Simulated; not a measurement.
# InSe: response to strain

Aim: deform InSe (equal xy, yz and zx engineering shear strains of +2 %) and compute stress, forces and field gradients with LAPW, PAW and all-electron datasets made for the crystal.

A COD entry behind a cell of this session may itself be a prediction, so a difference from it is no test against experiment.

Program: an electronic-structure code. Level of theory: DFT PBEsol, scalar-relativistic. These are calculated values, not measurements.

## (1) The structure to begin with

The structure is trigonal, space group R3m (No. 160). The conventional cell has a = 4.000 Å, b = 4.000 Å, c = 24.950 Å, α = 90.00°, β = 90.00°, γ = 120.00°. In (site symmetry 3m) has 3 Se at 2.64 Å and 1 In at 2.80 Å as nearest neighbours. Se (site symmetry 3m) has 3 In at 2.64 Å as nearest neighbours.

Coordinates:

```
In Se
1.0
     2.00000    1.15470    8.31667
    -2.00000    1.15470    8.31667
     0.00000   -2.30940    8.31667
In Se
2 2
Direct
  0.00000 0.00000 0.00000
  0.11220 0.11220 0.11220
  0.61550 0.61550 0.61550
  0.83000 0.83000 0.83000
```

Atoms are numbered in the order of the input: In1, In2, Se3, Se4.

## (2) The deformed structure

Space group R3m before, P1 after.

## (3) LAPW, all electrons

Contents of input.yaml:

```yaml
crystal:
  lattice:
    - [2.0947133537, 1.257867033, 8.3482169999]
    - [-1.9052859469, 1.21786704, 8.3082170069]
    - [0.0600726933, -2.226233973, 8.2935759933]
  atoms:
    - { symbol: In, position: [0.0, 0.0, 0.0] }
    - { symbol: In, position: [0.1122, 0.1122, 0.1122] }
    - { symbol: Se, position: [0.6155, 0.6155, 0.6155] }
    - { symbol: Se, position: [0.83, 0.83, 0.83] }
kpoints:
  mp_grid: { grid: [7, 7, 7] }
  band_path:
    path:
      - [0.0, 0.0, 0.0]
      - [-0.5, -0.5, -0.5]
      - [0.5, 0.0, 0.0]
      - [0.0, 0.0, 0.0]
      - [0.0, 0.0, 0.5]
      - [0.0, -0.5, 0.0]
      - [0.0, 0.0, 0.0]
      - [0.5, 0.0, 0.5]
      - [-0.5, -0.5, 0.0]
    npoints: 5
scf:
  occupations: { method: fermi_dirac, width: 0.01 }
hamiltonian:
  xc: pbesol
  pseudopotentials: { kind: all_electron, lapw: { basis_error: 0.001 } }
output:
  forces: true
  stress: true
  eigenvalues: true
```

The run is started by

```console
$ dft run input.yaml --threads 1 --pin off --max-ram 6144MiB --backend cpu --events-out ev --progress --plain --runs-dir out
```

Standard output:

```text
LAPW: plane waves up to 8.552 Å⁻¹, error target 1.0e-3 eV per atom; small_component_spin mean_spin; Se in spheres of 1.256 Å, 24 of its electrons in bands, Dirac shells []; In in spheres of 1.357 Å, 21 of its electrons in bands, Dirac shells []
Engine: dft
Pseudopotentials: kind: all_electron
Pseudopotential: In, LAPW, valence charge 21, Koelling and Harmon's equation, gaussian nucleus
Pseudopotential: Se, LAPW, valence charge 24, Koelling and Harmon's equation, gaussian nucleus
Functional definition: PBEsol
  exchange = pbesol_x
  correlation = pbesol_c
Crystal: 4 atoms, lattice volume = 115.205 Å³
Basis set: ecut = 278.6542480132364 eV, 1233 PW (Γ), FFT grids on a1−a2, a2−a3, a3, exchange–correlation at level 2
Bands: 54, of which v1, the nominal top of the filled ones, is band 45 counted from 1 (44 counted from 0)
Symmetry: 1 space group operations
Space group: P1 (ITA 1), of the structure as read, at distance tolerance 4.9e-5 Å
k-points: 172 of 343 (time reversal used)
Non-local potential: In, projectors of the file, none
Non-local potential: Se, projectors of the file, none
Initial density: superposition of atomic densities (chi_scale 0.1, normalization cell, long waves 29 % of neutral atoms (reshape's long-wave potential 1.29 eV rms, cloud 2.62 Å wide))
Initial wavefunctions: plane waves of lowest kinetic energy (no species holds an atomic orbital)
Functional: x = pbesol(κ = 0.804, μ = 0.12345679012345678), c = pbesol(β = 0.046)
iter 1 solved again at ethr=1.61e-3 eV; its pass at ethr=1.00e-1 eV (dr2=1.45e0 eV) is discarded
SCF iter   1: F=—  HF=-452111.089075 eV  |F-HF|=—  |Δ(HF+E_count)|=         —  Δρ=2.47e-2  dr2=1.45e0  ethr=1.61e-3  ⟨swp⟩=2.0  Hψ=58524  notcnv=0
preconditioner: auto → Resta (q_TF=auto, 2.618 Å⁻¹)  ε∞=3.1  [insulator: Δε(μ)=0.812 eV  Ē_g=14.812 eV  σ=0.010 eV  W_gap=1.00  n_scr=36 (ndim 8)  ℏωp=21.3 eV  f_vac=0.139  D(μ)=0.00/eV (n_scr^D=0)  ε∞_Penn≈3.1]
SCF iter   2: F=—  HF=-452110.695568 eV  |F-HF|=—  |Δ(HF+E_count)|=   3.94e-1  Δρ=1.14e-2  dr2=2.23e-1  ethr=1.61e-3  ⟨swp⟩=3.0  Hψ=28843  notcnv=0
SCF iter   3: F=—  HF=-452110.657340 eV  |F-HF|=—  |Δ(HF+E_count)|=   3.82e-2  Δρ=6.43e-3  dr2=7.18e-2  ethr=2.48e-4  ⟨swp⟩=2.1  Hψ=28398  notcnv=0
iter 4 solved again at ethr=3.64e-6 eV; its pass at ethr=7.97e-5 eV (dr2=3.28e-3 eV) is discarded
SCF iter   4: F=—  HF=-452110.649645 eV  |F-HF|=—  |Δ(HF+E_count)|=         —  Δρ=1.15e-3  dr2=3.27e-3  ethr=3.64e-6  ⟨swp⟩=2.0  Hψ=47534  notcnv=0
the basis was enlarged: its passes take 470.1 KiB over the memory plan, 1 of 1 planned eigensolver slots
SCF iter   5: F=—  HF=-452110.648936 eV  |F-HF|=—  |Δ(HF+E_count)|=   7.09e-4  Δρ=3.61e-4  dr2=2.62e-4  ethr=3.64e-6  ⟨swp⟩=2.0  Hψ=28380  notcnv=0
SCF iter   6: F=—  HF=-452110.649022 eV  |F-HF|=—  |Δ(HF+E_count)|=   8.55e-5  Δρ=1.64e-4  dr2=4.45e-5  ethr=2.91e-7  ⟨swp⟩=3.0  Hψ=27691  notcnv=0
SCF iter   7: F=—  HF=-452110.649069 eV  |F-HF|=—  |Δ(HF+E_count)|=   4.76e-5  Δρ=6.54e-5  dr2=9.07e-6  ethr=4.94e-8  ⟨swp⟩=3.0  Hψ=27931  notcnv=0
SCF iter   8: F=—  HF=-452110.649078 eV  |F-HF|=—  |Δ(HF+E_count)|=   8.97e-6  Δρ=1.87e-5  dr2=7.52e-7  ethr=1.01e-8  ⟨swp⟩=3.0  Hψ=28109  notcnv=0
SCF iter   9: F=—  HF=-452110.649079 eV  |F-HF|=—  |Δ(HF+E_count)|=   1.24e-6  Δρ=6.97e-6  dr2=8.79e-8  ethr=8.36e-10  ⟨swp⟩=3.0  Hψ=28159  notcnv=0
SCF iter  10: F=-452110.649080 eV  HF=-452110.649080 eV  |F-HF|=2.99e-8  |Δ(HF+E_count)|=   4.92e-8  Δρ=3.56e-6  dr2=1.92e-8  ethr=9.76e-11  ⟨swp⟩=3.0  Hψ=27950  notcnv=0
SCF 1 converged in 10 iterations: F = -452110.649080 eV  dr2 = 1.92e-8
NSCF: frozen V_eff on 41 k-points
SCF converged after 10 iterations
Free energy (F): -452110.649080 eV
Harris-Foulkes:  -452110.649080 eV  (|F-HF|=2.99e-8)
Internal energy: -452110.649080 eV  (E = F + TS)
E sigma→0 (E₀):  -452110.649080 eV
Fermi energy:    9.293005 eV
--- Per-component energies (eV) ---
  E_band       = -4458.031467
  E_kinetic    = 471078.271367
  E_xc         = -13259.506813
  E_electrostatic = -909929.413633  (all electrons and nuclei)
  E_smearing   = -0.000000  (= −TS)
  E_closure    = 0.000000  (closes the sum)
  E_atoms      = -452095.124779  (free atoms, spherical and without spin; not in F)
  Σ components = -452110.649080   (vs F -452110.649080, Δ=0.00e0)
  Basis errors (estimates in eV, not in F): energy 4.5e-4 per atom: plane waves 4.1e-4 (2.4e-4 summed), levels above the bands 0.0e0, relativity 3.7e-8, radial functions 3.8e-5, core shells 3.3e-7; eigenvalues (radial functions only) 9.3e-7; not estimated: angular momenta, meshes, grids; target (lapw.basis_error) 1.0e-3; muffin-tin radii Se 1.256 Å, In 1.357 Å
--- Forces (eV/Å), atoms counted from 1 ---
  atom   1  In    -0.02236410    -0.10854117     0.15566763
  atom   2  In     0.18504504     0.10012299    -0.17125285
  atom   3  Se     0.05456278     0.14388416    -0.01088360
  atom   4  Se    -0.21724418    -0.13546654     0.02646458
  max |Σ_I F_I| component: 4.24e-6 eV/Å
--- Stress (GPa, compression-positive) ---
        0.497608      -0.684673      -0.751687
       -0.684673       0.548853      -0.729030
       -0.751687      -0.729030      -0.077222
  P = ⅓ Tr σ = 0.3231 GPa (3.231 kbar)
--- Band table (eV; the first three rows and the last of 172) ---
  k-point 0: bands = ["-198.3158", "-198.3138", "-137.9913", "-137.9904", "-137.9891", "-137.9848", "-137.9597", "-137.9589", "-106.1249", "-106.1233", "-64.6642", "-64.6636", "-64.6584", "-64.6578", "-64.6398", "-64.6170", "-38.4319", "-38.4312", "-38.4290", "-38.4285", "-38.4075", "-38.4073", "-38.4054", "-38.4023", "-38.3968", "-38.3956", "-5.6666", "-5.4804", "-5.4792", "-5.3999", "-5.3938", "-5.3820", "-5.3769", "-5.2136", "-5.2065", "-5.1977", "-4.5267", "-4.0538", "2.6768", "5.6538", "7.4763", "7.7204", "7.7726", "7.8656", "7.9525", "10.8173", "11.1008", "13.3437", "13.5289", "14.1589", "14.4190", "14.6353", "16.5813", "17.6825"]
  k-point 1: bands = ["-198.3158", "-198.3138", "-137.9913", "-137.9904", "-137.9891", "-137.9848", "-137.9597", "-137.9589", "-106.1249", "-106.1233", "-64.6642", "-64.6637", "-64.6584", "-64.6579", "-64.6398", "-64.6170", "-38.4319", "-38.4312", "-38.4289", "-38.4285", "-38.4075", "-38.4073", "-38.4054", "-38.4023", "-38.3968", "-38.3955", "-5.6737", "-5.5564", "-5.4886", "-5.4713", "-5.3855", "-5.3810", "-5.3685", "-5.2447", "-5.2083", "-5.1358", "-4.2924", "-3.8664", "2.8325", "5.2412", "6.5631", "7.3444", "7.5075", "7.6863", "7.9980", "11.1559", "11.8214", "12.6689", "13.6170", "13.7405", "14.6113", "14.9783", "16.0739", "17.4297"]
  k-point 2: bands = ["-198.3158", "-198.3138", "-137.9913", "-137.9904", "-137.9891", "-137.9848", "-137.9597", "-137.9589", "-106.1249", "-106.1233", "-64.6643", "-64.6638", "-64.6585", "-64.6579", "-64.6398", "-64.6170", "-38.4319", "-38.4311", "-38.4289", "-38.4284", "-38.4075", "-38.4074", "-38.4054", "-38.4023", "-38.3968", "-38.3955", "-5.7470", "-5.6291", "-5.5977", "-5.4726", "-5.3977", "-5.3489", "-5.3392", "-5.2620", "-5.2112", "-5.0800", "-3.7737", "-3.4407", "3.0335", "4.2964", "5.3032", "7.0101", "7.0656", "7.2432", "8.0502", "10.7654", "11.1499", "12.9283", "13.2762", "13.8405", "15.4595", "15.6073", "16.0471", "16.8922"]
  k-point 171: bands = ["-198.3158", "-198.3138", "-137.9913", "-137.9904", "-137.9891", "-137.9848", "-137.9597", "-137.9589", "-106.1249", "-106.1233", "-64.6645", "-64.6637", "-64.6584", "-64.6581", "-64.6398", "-64.6170", "-38.4317", "-38.4312", "-38.4288", "-38.4284", "-38.4075", "-38.4074", "-38.4054", "-38.4022", "-38.3967", "-38.3954", "-5.8121", "-5.7058", "-5.5988", "-5.4748", "-5.4062", "-5.3275", "-5.3131", "-5.2723", "-5.2126", "-5.0502", "-3.3215", "-3.1117", "2.6364", "3.5531", "5.5036", "6.5902", "6.7866", "7.0446", "7.3830", "10.5157", "11.0893", "12.6556", "13.0909", "13.8693", "15.4185", "15.6775", "16.0494", "16.9449"]
```

Wall time 3.7 min (1 thread of Intel Xeon 6975P-C (Granite Rapids), shared host); peak memory 1.5 GiB.

This run gives: pressure 0.32 GPa; gap 0.29 eV, direct at X; largest force 0.271 eV/Å.

## (4) Frozen-core PAW

Contents of input.yaml:

```yaml
crystal:
  lattice:
    - [2.0947133537, 1.257867033, 8.3482169999]
    - [-1.9052859469, 1.21786704, 8.3082170069]
    - [0.0600726933, -2.226233973, 8.2935759933]
  atoms:
    - { symbol: In, position: [0.0, 0.0, 0.0] }
    - { symbol: In, position: [0.1122, 0.1122, 0.1122] }
    - { symbol: Se, position: [0.6155, 0.6155, 0.6155] }
    - { symbol: Se, position: [0.83, 0.83, 0.83] }
kpoints:
  mp_grid: { grid: [7, 7, 7] }
scf:
  occupations: { method: fermi_dirac, width: 0.01 }
hamiltonian:
  xc: pbesol
  pseudopotentials: { kind: paw }
output:
  forces: true
  stress: true
  eigenvalues: true
  efg: { contact_densities: true }
```

The run is started by

```console
$ dft run input.yaml --threads 1 --pin off --max-ram 6144MiB --backend cpu --events-out ev --progress --plain --runs-dir out
```

Standard output:

```text
basis.fft_grid_basis auto: the FFT boxes are laid along the combinations [[1, -1, 0], [0, 1, -1], [0, 0, 1]] of the cell's own vectors, 4.000, 3.965 and 8.587 Å long. The dense box has 27×27×60 points. Along the cell's own vectors, as sized, it would have 60×60×60, 4.94 times as many. basis.fft_grid_basis: typed keeps the cell's own vectors: state it where this run's energies or levels are differenced outside the engine with another run's, or held beside a run that keeps those vectors.
In: output.efg is read without spin–orbit coupling, which moves field gradients at and beside such atoms by some per cent and up to a factor of two; PAW files take it under magnetization.noncollinear and magnetization.spin_orbit
Engine: dft
Pseudopotentials: kind: paw
Pseudopotential: In, paw, valence charge 13, recommended cutoff 420 eV (normal)
Pseudopotential: Se, paw, valence charge 16, recommended cutoff 420 eV (normal)
Functional definition: PBEsol
  exchange = pbesol_x
  correlation = pbesol_c
Crystal: 4 atoms, lattice volume = 115.205 Å³
Basis set: ecut = 420 eV, 2273 PW (Γ), FFT grids on a1−a2, a2−a3, a3, exchange–correlation on 54×54×120 points (8 copies of the dense FFT grid, shifted against one another)
Bands: 35, of which v1, the nominal top of the filled ones, is band 29 counted from 1 (28 counted from 0)
Symmetry: 1 space group operations
Space group: P1 (ITA 1), of the structure as read, at distance tolerance 4.9e-5 Å
k-points: 172 of 343 (time reversal used)
Non-local potential: In, projectors of the file, l = 0: 2, l = 1: 2, l = 2: 2, l = 3: 2
Non-local potential: Se, projectors of the file, l = 0: 2, l = 1: 2, l = 2: 3, l = 3: 1
PAW form: soft (Blöchl's): semilocal exchange-correlation on the pseudo side does not see the compensation charge
PAW frozen core: In, regenerated for the run's functional, and the local potential with it (the file was generated under x = pbe(κ = 0.804, μ = 0.2195149727645171), c = pbe(β = 0.06672455060314922))
PAW frozen core: Se, regenerated for the run's functional, and the local potential with it (the file was generated under x = pbe(κ = 0.804, μ = 0.2195149727645171), c = pbe(β = 0.06672455060314922))
PAW one-centre angular grid: In, 590 points (default); XC on 64 Gauss nodes
PAW one-centre angular grid: Se, 590 points (default); XC on 64 Gauss nodes
Initial density: superposition of atomic densities (neutral atoms: chi_scale 0, normalization atom), corrected by the library's trained network
Initial wavefunctions: pseudopotential atomic-orbital guess
Functional: x = pbesol(κ = 0.804, μ = 0.12345679012345678), c = pbesol(β = 0.046)
SCF iter   1: F=—  HF=-21901.150509 eV  |F-HF|=—  |Δ(HF+E_count)|=         —  Δρ=4.18e-3  dr2=4.41e-2  ethr=1.77e-3  ⟨swp⟩=6.9  Hψ=25979  notcnv=0
preconditioner: auto → Resta (q_TF=auto, 2.433 Å⁻¹)  ε∞=3.4  [insulator: Δε(μ)=0.641 eV  Ē_g=13.875 eV  σ=0.010 eV  W_gap=1.00  n_scr=30 (ndim 8)  ℏωp=21.3 eV  f_vac=0.076  D(μ)=0.00/eV (n_scr^D=0)  ε∞_Penn≈3.4]
SCF iter   2: F=—  HF=-21901.139262 eV  |F-HF|=—  |Δ(HF+E_count)|=   1.12e-2  Δρ=1.54e-3  dr2=2.87e-3  ethr=7.60e-5  ⟨swp⟩=2.9  Hψ=8562  notcnv=0  defer=196
SCF iter   3: F=—  HF=-21901.138855 eV  |F-HF|=—  |Δ(HF+E_count)|=   4.07e-4  Δρ=6.53e-4  dr2=5.98e-4  ethr=4.95e-6  ⟨swp⟩=2.0  Hψ=9928  notcnv=0  defer=24
automatic band count: iteration 3 solves 34 bands in place of 35: the levels show a gap, and the empty bands left out lie too high to hold charge; the band table lists the bands solved (type scf.n_extra_bands for more)
SCF iter   4: F=—  HF=-21901.138915 eV  |F-HF|=—  |Δ(HF+E_count)|=   6.00e-5  Δρ=1.99e-4  dr2=5.59e-5  ethr=1.03e-6  ⟨swp⟩=2.0  Hψ=7824  notcnv=0  defer=24
SCF iter   5: F=—  HF=-21901.138944 eV  |F-HF|=—  |Δ(HF+E_count)|=   2.93e-5  Δρ=4.01e-5  dr2=2.40e-6  ethr=9.64e-8  ⟨swp⟩=3.0  Hψ=10811  notcnv=0  defer=24
SCF iter   6: F=—  HF=-21901.138947 eV  |F-HF|=—  |Δ(HF+E_count)|=   2.28e-6  Δρ=1.48e-5  dr2=3.16e-7  ethr=4.14e-9  ⟨swp⟩=2.0  Hψ=10812  notcnv=0  defer=24
SCF iter   7: F=-21901.138947 eV  HF=-21901.138947 eV  |F-HF|=5.13e-8  |Δ(HF+E_count)|=   1.92e-7  Δρ=4.56e-6  dr2=2.66e-8  ethr=1.72e-10  ⟨swp⟩=5.7  Hψ=24738  notcnv=0
SCF 1 converged in 7 iterations: F = -21901.138947 eV  dr2 = 2.66e-8
SCF converged after 7 iterations
Free energy (F): -21901.138947 eV
Harris-Foulkes:  -21901.138947 eV  (|F-HF|=5.13e-8)
Internal energy: -21901.138947 eV  (E = F + TS)
E sigma→0 (E₀):  -21901.138947 eV
Fermi energy:    7.544644 eV
--- Per-component energies (eV) ---
  E_band       = -910.374674
  E_kinetic    = 723.416238
  E_local      = -7846.042643  (includes V_loc(G=0)·N_el)
  E_nonlocal   = -448.437299
  E_hartree    = 3613.193637
  E_xc         = -633.081069
  E_vxc        = -395.237481  (∫ρ·V_xc dr)
  E_paw        = -11904.071633  (= ΣΔE_a)
  E_vpaw       = -170.463982  (= ΣTr[D̂ρ^β])
  E_aug_tail   = -0.001154  (compensation charges beyond the density's cutoff)
  E_ewald      = -5408.603730
  E_core_change = 2.488706  (= ΣΔE_core)
  E_smearing   = -0.000000  (= −TS)
  E_closure    = -0.000000  (closes the sum)
  Σ components = -21901.138947   (vs F -21901.138947, Δ=0.00e0)
--- Forces (eV/Å), atoms counted from 1 ---
  atom   1  In    -0.02240840    -0.10859556     0.15515892
  atom   2  In     0.18511545     0.10017400    -0.17076113
  atom   3  Se     0.05460507     0.14394502    -0.00983569
  atom   4  Se    -0.21731268    -0.13552309     0.02545317
  max |Σ_I F_I| component: 1.53e-5 eV/Å
--- Stress (GPa, compression-positive) ---
        0.485264      -0.685194      -0.752160
       -0.685194       0.536558      -0.729453
       -0.752160      -0.729453      -0.086206
  P = ⅓ Tr σ = 0.3119 GPa (3.119 kbar)
--- PAW observables at the nuclei: V_zz in 10²¹ V/m², potentials from the cell's mean, atoms counted from 1 ---
  atom   1  In V_zz =   -10.493922   η = 0.2197   by run symmetry: allowed
            electrostatic potential = -7935.937574 V   contact ρ = 1131365.680982 e/Å³
  atom   2  In V_zz =   -10.664987   η = 0.3714   by run symmetry: allowed
            electrostatic potential = -7935.938454 V   contact ρ = 1131365.695313 e/Å³
  atom   3  Se V_zz =    -6.037920   η = 0.3018   by run symmetry: allowed
            electrostatic potential = -4709.882837 V   contact ρ = 262403.957225 e/Å³
  atom   4  Se V_zz =    -6.410576   η = 0.1642   by run symmetry: allowed
            electrostatic potential = -4709.881027 V   contact ρ = 262403.739367 e/Å³
--- Band table (eV; the first three rows and the last of 172) ---
  k-point 0: bands = ["-40.1942", "-40.1935", "-40.1913", "-40.1908", "-40.1682", "-40.1680", "-40.1658", "-40.1627", "-40.1568", "-40.1556", "-7.4123", "-7.2283", "-7.2267", "-7.1498", "-7.1434", "-7.1304", "-7.1261", "-6.9604", "-6.9533", "-6.9438", "-6.2753", "-5.8025", "0.9295", "3.9075", "5.7273", "5.9715", "6.0237", "6.1167", "6.2036", "9.0665", "9.3524", "11.5946", "11.7797", "12.4123"]
  k-point 1: bands = ["-40.1942", "-40.1935", "-40.1912", "-40.1908", "-40.1682", "-40.1680", "-40.1658", "-40.1627", "-40.1567", "-40.1556", "-7.4200", "-7.3037", "-7.2374", "-7.2192", "-7.1343", "-7.1306", "-7.1177", "-6.9923", "-6.9552", "-6.8816", "-6.0410", "-5.6151", "1.0852", "3.4942", "4.8136", "5.5960", "5.7587", "5.9373", "6.2498", "9.4057", "10.0726", "10.9202", "11.8680", "11.9920"]
  k-point 2: bands = ["-40.1942", "-40.1934", "-40.1912", "-40.1907", "-40.1682", "-40.1680", "-40.1658", "-40.1627", "-40.1567", "-40.1555", "-7.4950", "-7.3773", "-7.3441", "-7.2197", "-7.1464", "-7.0984", "-7.0888", "-7.0100", "-6.9582", "-6.8256", "-5.5222", "-5.1893", "1.2858", "2.5483", "3.5542", "5.2621", "5.3172", "5.4941", "6.3023", "9.0166", "9.4008", "11.1797", "11.5277", "12.0917"]
  k-point 171: bands = ["-40.1940", "-40.1935", "-40.1911", "-40.1907", "-40.1683", "-40.1680", "-40.1659", "-40.1627", "-40.1566", "-40.1555", "-7.5606", "-7.4549", "-7.3443", "-7.2216", "-7.1546", "-7.0766", "-7.0629", "-7.0201", "-6.9602", "-6.7957", "-5.0699", "-4.8602", "0.8880", "1.8041", "3.7557", "4.8431", "5.0377", "5.2955", "5.6353", "8.7665", "9.3404", "10.9073", "11.3428", "12.1205"]
```

Wall time 28 s (1 thread of Intel Xeon 6975P-C (Granite Rapids), shared host); peak memory 0.8 GiB.

This run gives: pressure 0.31 GPa; gap on the k mesh 0.65 eV (an odd mesh misses the zone boundary); largest force 0.271 eV/Å; Vzz In1 -10.49 (η = 0.22), In2 -10.66 (η = 0.37), Se3 -6.04 (η = 0.30), Se4 -6.41 (η = 0.16) (10²¹ V/m²).

(Part 1 of 2 ends here.)
